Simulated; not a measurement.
# La: energy over the lattice constants a and c, part 3 of 3

Aim: map the energy of La (P6_3/mmc, No. 194; 4 atoms in the cell) over two coordinates, and find its wells, ridges and stiffness.

DFT PBEsol, scalar-relativistic, plane waves, PAW.

### 11 Changed: mp_grid.grid [18, 18, 6], hubbard.sites [{species: La, l: f, u_eff: 8.0}], hubbard.double_counting fll, occupations.width 0.1

Contents of input.yaml:

```yaml
crystal:
  lattice:
    - [3.6612629057, 0.0, 0.0]
    - [-1.8306314528, 3.1707466863, 0.0]
    - [0.0, 0.0, 10.3055]
  atoms:
    - { symbol: La, position: [0.0, 0.0, 0.0] }
    - { symbol: La, position: [0.0, 0.0, 0.5] }
    - { symbol: La, position: [0.3333333333, 0.6666666667, 0.25] }
    - { symbol: La, position: [0.6666666667, 0.3333333333, 0.75] }
basis:
  ecutwfc: 420
kpoints:
  mp_grid: { grid: [18, 18, 6] }
hamiltonian:
  xc: pbesol
  hubbard: { sites: [{ species: La, l: f, u_eff: 8.0 }], double_counting: fll }
scf:
  occupations: { method: gaussian, width: 0.1 }
output:
  forces: true
  eigenvalues: true
  stress: true
```

Started as:

```bash
dft run input.yaml --threads 4 --pin off --max-ram 10240MiB --backend cpu --events-out ev --progress --plain --runs-dir out
```

Log, shortened:

```text
Warning: RAYON_NUM_THREADS=4 ignored (pool sized by the plan → 4); use --threads N
La: projections on atomic orbitals take those of the free atom [Kr 4d10] 4f0 5s2 5p6 5d1 6s2, of charge +0.00 (hamiltonian.pseudopotentials.projection_atoms); the dataset's partial waves leave at most 1.9e-5 of an orbital's norm unspanned inside its sphere
[...]
Pseudopotentials: kind: paw
Pseudopotential: La, paw, valence charge 11, recommended cutoff 420 eV (normal), La.paw
[...]
  atom   2  La     0.00000000     0.00000000    -0.00000000
  atom   3  La    -0.00000000    -0.00000000     0.00000000
  atom   4  La     0.00000000     0.00000000     0.00000000
[...]
--- Stress (GPa, compression-positive) ---
        6.606750      -0.000000       0.000000
       -0.000000       6.606750       0.000000
        0.000000       0.000000      16.375839
  P = ⅓ Tr σ = 9.8631 GPa (98.631 kbar)
--- Band table (eV; the first three rows and the last of 148) ---
[... band rows left out ...]
[...]
Occupation matrices written to <dir>
```

Run time: 13 s. Hardware: 4 threads of Intel Xeon at 2.70GHz, shared host; peak memory 1.5 GiB.

```csv
run,ending,energy change,pressure (GPa),gap (eV),force (eV/Å),cycles,time
step 10,converged,0,4.7,0.00,0.00,6,4.3 s
variant,converged,+366.3 meV/atom (σ→0) (U changed: no physical gain or loss),9.9,0.00,0.00,7,13 s
```

Changing the k-point mesh, Hubbard U and smearing moves the energy by +366.3 meV/atom (σ→0 values), and the pressure goes from 4.7 to 9.9 GPa. The U term adds an energy of its own, so the shift says nothing about which run is better. Cost: 7 SCF cycles against 6, 13 s against 4.3 s.

### 12 The run at (3.735 Å, 10.306 Å)

Contents of input.yaml:

```yaml
crystal:
  lattice:
    - [3.7345, 0.0, 0.0]
    - [-1.86725, 3.2341718704, 0.0]
    - [0.0, 0.0, 10.3055]
  atoms:
    - { symbol: La, position: [0.0, 0.0, 0.0] }
    - { symbol: La, position: [0.0, 0.0, 0.5] }
    - { symbol: La, position: [0.3333333333, 0.6666666667, 0.25] }
    - { symbol: La, position: [0.6666666667, 0.3333333333, 0.75] }
basis:
  ecutwfc: 420
kpoints:
  mp_grid: { grid: [12, 12, 4] }
hamiltonian:
  xc: pbesol
scf:
  occupations: { method: gaussian, width: 0.15 }
output:
  forces: true
  stress: true
  eigenvalues: true
```

Started as:

```bash
dft run input.yaml --threads 4 --pin off --max-ram 10240MiB --backend cpu --events-out ev --progress --plain --runs-dir out
```

Log, shortened:

```text
[...]
SCF converged after 6 iterations
Free energy (F): -24644.668068 eV
[...]
E sigma→0 (E₀):  -24644.640543 eV
Entropy (-TS):   -0.055050 eV (-13.763 meV/atom)
Fermi energy:    13.306233 eV
[...]
--- Forces (eV/Å), atoms counted from 1 ---
  atom   1  La     0.00000000    -0.00000000     0.00000000
  atom   2  La     0.00000000     0.00000000     0.00000000
  atom   3  La    -0.00000000    -0.00000000     0.00000000
  atom   4  La    -0.00000000     0.00000000     0.00000000
[...]
--- Stress (GPa, compression-positive) ---
        0.346416       0.000000       0.000000
       -0.000000       0.346416       0.000000
        0.000000       0.000000       9.449655
  P = ⅓ Tr σ = 3.3808 GPa (33.808 kbar)
--- Band table (eV; the first three rows and the last of 57) ---
[... band rows left out ...]
[...]
```

Wall time 3.6 s (4 threads of Intel Xeon at 2.70GHz, shared host); peak memory 0.56 GiB.

Energy on the map's scale: 119 meV/atom.

### 13 The run at (3.515 Å, 10.306 Å)

Edit input.yaml of step 12 so:

```diff
@@ -2,4 +2,4 @@
   lattice:
-    - [3.7345, 0.0, 0.0]
-    - [-1.86725, 3.2341718704, 0.0]
+    - [3.5148, 0.0, 0.0]
+    - [-1.7574, 3.0439060892, 0.0]
     - [0.0, 0.0, 10.3055]
```

Started as:

```bash
dft run input.yaml --threads 4 --pin off --max-ram 10240MiB --backend cpu --events-out ev --progress --plain --runs-dir out
```

Log, shortened:

```text
Warning: RAYON_NUM_THREADS=4 ignored (pool sized by the plan → 4); use --threads N
[...]
[... 3 set-up lines as earlier in the session ...]
[...]
Crystal: 4 atoms, lattice volume = 110.256 Å³
Basis set: ecut = 420 eV, 2129 PW (Γ), exchange–correlation on 48×48×144 points (8 copies of the dense FFT grid, shifted against one another)
[...]
  atom   1  La     0.00000000    -0.00000000    -0.00000000
  atom   2  La     0.00000000     0.00000000     0.00000000
  atom   3  La     0.00000000     0.00000000    -0.00000000
  atom   4  La    -0.00000000    -0.00000000     0.00000000
[...]
--- Stress (GPa, compression-positive) ---
        5.138319      -0.000000      -0.000000
        0.000000       5.138319      -0.000000
       -0.000000      -0.000000      13.255954
  P = ⅓ Tr σ = 7.8442 GPa (78.442 kbar)
--- Band table (eV; the first three rows and the last of 57) ---
[... band rows left out ...]
[...]
```

Run time: 3.7 s. Hardware: 4 threads of Intel Xeon at 2.70GHz, shared host; peak memory 0.53 GiB.

Energy on the map's scale: 174 meV/atom.

### 14 Grid point (3.661 Å, 12.835 Å)

Edit input.yaml of step 13 so:

```diff
@@ -2,5 +2,5 @@
   lattice:
-    - [3.5148, 0.0, 0.0]
-    - [-1.7574, 3.0439060892, 0.0]
-    - [0.0, 0.0, 10.3055]
+    - [3.6612629057, 0.0, 0.0]
+    - [-1.8306314528, 3.1707466863, 0.0]
+    - [0.0, 0.0, 12.8351]
   atoms:
@@ -22 +22,5 @@
   eigenvalues: true
+  write_density: true
+  write_potential: true
+  elf: true
+  volumetric_format: npy
```

Started as:

```bash
dft run input.yaml --threads 4 --pin off --max-ram 10240MiB --backend cpu --events-out ev --progress --plain --runs-dir out
```

Log, shortened:

```text
[...]
SCF converged after 7 iterations
Free energy (F): -24644.949188 eV
[...]
E sigma→0 (E₀):  -24644.908595 eV
Entropy (-TS):   -0.081186 eV (-20.297 meV/atom)
Fermi energy:    10.858270 eV
[...]
--- Forces (eV/Å), atoms counted from 1 ---
  atom   1  La     0.00000000    -0.00000000     0.00000000
  atom   2  La     0.00000000     0.00000000     0.00000000
  atom   3  La    -0.00000000     0.00000000     0.00000000
  atom   4  La    -0.00000000    -0.00000000     0.00000000
[...]
--- Stress (GPa, compression-positive) ---
       -0.822608      -0.000000       0.000000
       -0.000000      -0.822608       0.000000
        0.000000       0.000000      -4.424882
  P = ⅓ Tr σ = -2.0234 GPa (-20.234 kbar)
--- Band table (eV; the first three rows and the last of 57) ---
[... band rows left out ...]
[...]
```

Wall time 6.1 s (4 threads of Intel Xeon at 2.70GHz, shared host); peak memory 0.61 GiB.

That is 48 meV/atom from the zero.

### 15 Grid point (3.661 Å, 10.587 Å)

Edit input.yaml of step 14 so:

```diff
@@ -4,3 +4,3 @@
     - [-1.8306314528, 3.1707466863, 0.0]
-    - [0.0, 0.0, 12.8351]
+    - [0.0, 0.0, 10.5866]
   atoms:
@@ -22,5 +22 @@
   eigenvalues: true
-  write_density: true
-  write_potential: true
-  elf: true
-  volumetric_format: npy
```

Started as:

```bash
dft run input.yaml --threads 4 --pin off --max-ram 10240MiB --backend cpu --events-out ev --progress --plain --runs-dir out
```

Log, shortened:

```text
Warning: RAYON_NUM_THREADS=4 ignored (pool sized by the plan → 4); use --threads N
[...]
[... 3 set-up lines as earlier in the session ...]
[...]
Crystal: 4 atoms, lattice volume = 122.899 Å³
Basis set: ecut = 420 eV, 2363 PW (Γ), exchange–correlation on 50×50×144 points (8 copies of the dense FFT grid, shifted against one another)
[...]
  atom   1  La    -0.00000000    -0.00000000    -0.00000000
  atom   2  La    -0.00000000     0.00000000     0.00000000
  atom   3  La    -0.00000000    -0.00000000     0.00000000
  atom   4  La     0.00000000     0.00000000     0.00000000
[...]
--- Stress (GPa, compression-positive) ---
        1.157742      -0.000000       0.000000
       -0.000000       1.157742       0.000000
        0.000000       0.000000       8.080816
  P = ⅓ Tr σ = 3.4654 GPa (34.654 kbar)
--- Band table (eV; the first three rows and the last of 57) ---
[... band rows left out ...]
[...]
```

Wall time 3.4 s (4 threads of Intel Xeon at 2.70GHz, shared host); peak memory 0.56 GiB.

On the map this point reads 79 meV/atom.

### 16 All points together

121 points were computed. Energies in meV/atom, from the relaxed crystal:

```
lattice constant c (Å) ↓, lattice constant a (and b) (Å) →  3.478  3.515  3.551  3.588  3.625  3.661  3.698  3.735  3.771  3.808  3.844
                                                    13.116     83     75     70     68     69     73     79     89    100    115    132
                                                    12.835     67     57     50     47     46     48     54     62     73     86    102
                                                    12.554     54     42     34     29     27     28     32     40     50     62     77
                                                    12.273     45     32     22     15     12     13     16     22     32     43     58
                                                    11.992     41     26     15      7      3      3      5     11     19     30     44
                                                    11.711     42     26     14      6      1      0      2      7     14     24     36
                                                    11.430     51     34     21     12      7      5      6     10     16     25     36
                                                    11.149     69     51     38     28     22     19     19     21     26     34     44
                                                    10.868     97     80     65     55     48     43     42     43     46     52     61
                                                    10.587    139    120    105     93     84     79     76     75     77     81     88
                                                    10.306    195    174    158    144    134    126    121    119    119    121    125
```

On the same grid, pressure (GPa):

```csv
"lattice constant c (Å) ↓, lattice constant a (and b) (Å) →",3.478,3.515,3.551,3.588,3.625,3.661,3.698,3.735,3.771,3.808,3.844
13.116,0.0,−0.5,−1.0,−1.5,−2.0,−2.4,−2.9,−3.3,−3.6,−4.0,−4.3
12.835,0.6,0.1,−0.5,−1.0,−1.5,−2.0,−2.5,−2.9,−3.3,−3.6,−4.0
12.554,1.3,0.6,0.0,−0.5,−1.1,−1.6,−2.1,−2.5,−2.9,−3.3,−3.6
12.273,1.9,1.2,0.6,0.0,−0.6,−1.1,−1.6,−2.1,−2.5,−2.9,−3.2
11.992,2.6,1.9,1.2,0.5,−0.1,−0.6,−1.1,−1.6,−2.0,−2.4,−2.8
11.711,3.3,2.5,1.8,1.2,0.6,0.0,−0.5,−1.0,−1.4,−1.9,−2.2
11.430,4.1,3.3,2.6,1.9,1.3,0.7,0.2,−0.3,−0.8,−1.2,−1.6
11.149,5.1,4.2,3.5,2.8,2.1,1.5,1.0,0.4,−0.1,−0.5,−1.0
10.868,6.1,5.2,4.5,3.7,3.0,2.4,1.8,1.3,0.8,0.3,−0.2
10.587,7.3,6.4,5.6,4.8,4.1,3.5,2.8,2.3,1.7,1.2,0.7
10.306,8.8,7.8,7.0,6.2,5.4,4.7,4.0,3.4,2.8,2.2,1.6
```

### 17 Results

What follows sums up all 3 parts. Changes of volume or cell count from the first structure of part 1.

| quantity | value |
| --- | --- |
| relaxed cell | a = 3.661 Å, b = 3.661 Å, c = 11.711 Å, α = 90.00°, β = 90.00°, γ = 120.00° |
| space group (0.01 Å) | P6_3/mmc (No. 194) |
| volume | 33.99 Å³/atom |
| lowest point | (3.661 Å, 11.711 Å), 0 meV/atom |
| highest computed point | (3.478 Å, 10.306 Å), 195 meV/atom above the lowest |
| pressure (GPa) | −4.3 at (3.844 Å, 13.116 Å) to 8.8 at (3.478 Å, 10.306 Å); 0.0 at the lowest point |
| time for all points | 9.6 min on 4 threads, shared host |
| step 11, run with mp_grid.grid [18, 18, 6], hubbard.sites [{species: La, l: f, u_eff: 8.0}], hubbard.double_counting fll, occupations.width 0.1 (against step 10) | +366.3 meV/atom; the pressure goes from 4.7 to 9.9 GPa |

**Reading.** The cell shrank by 8.9 % in volume on relaxing. Against the measured lattice constant a of La, 3.772 Å (quoted in “In situ and real-time monitoring of structure formation during non-reactive sputter deposition of lanthanum and reactive sputter deposition of lanthanum nitride”, 2018, pmc:6068614), the calculated 3.661 Å is off by -2.9 %. That is the cell relaxed with PBEsol, without thermal expansion or zero-point motion. The lowest computed point is at (3.661 Å, 11.711 Å), which is the relaxed crystal itself. The grid shows no other well, apart from its symmetry copies. The highest computed point, (3.478 Å, 10.306 Å), lies 195 meV/atom above the lowest. Round the minimum the valley is somewhat tilted: raising lattice constant a (and b) shifts the best value of lattice constant c downwards (coupling k₁₂/√(k₁₁k₂₂) about 0.2). The runs treat La without spin-orbit coupling.
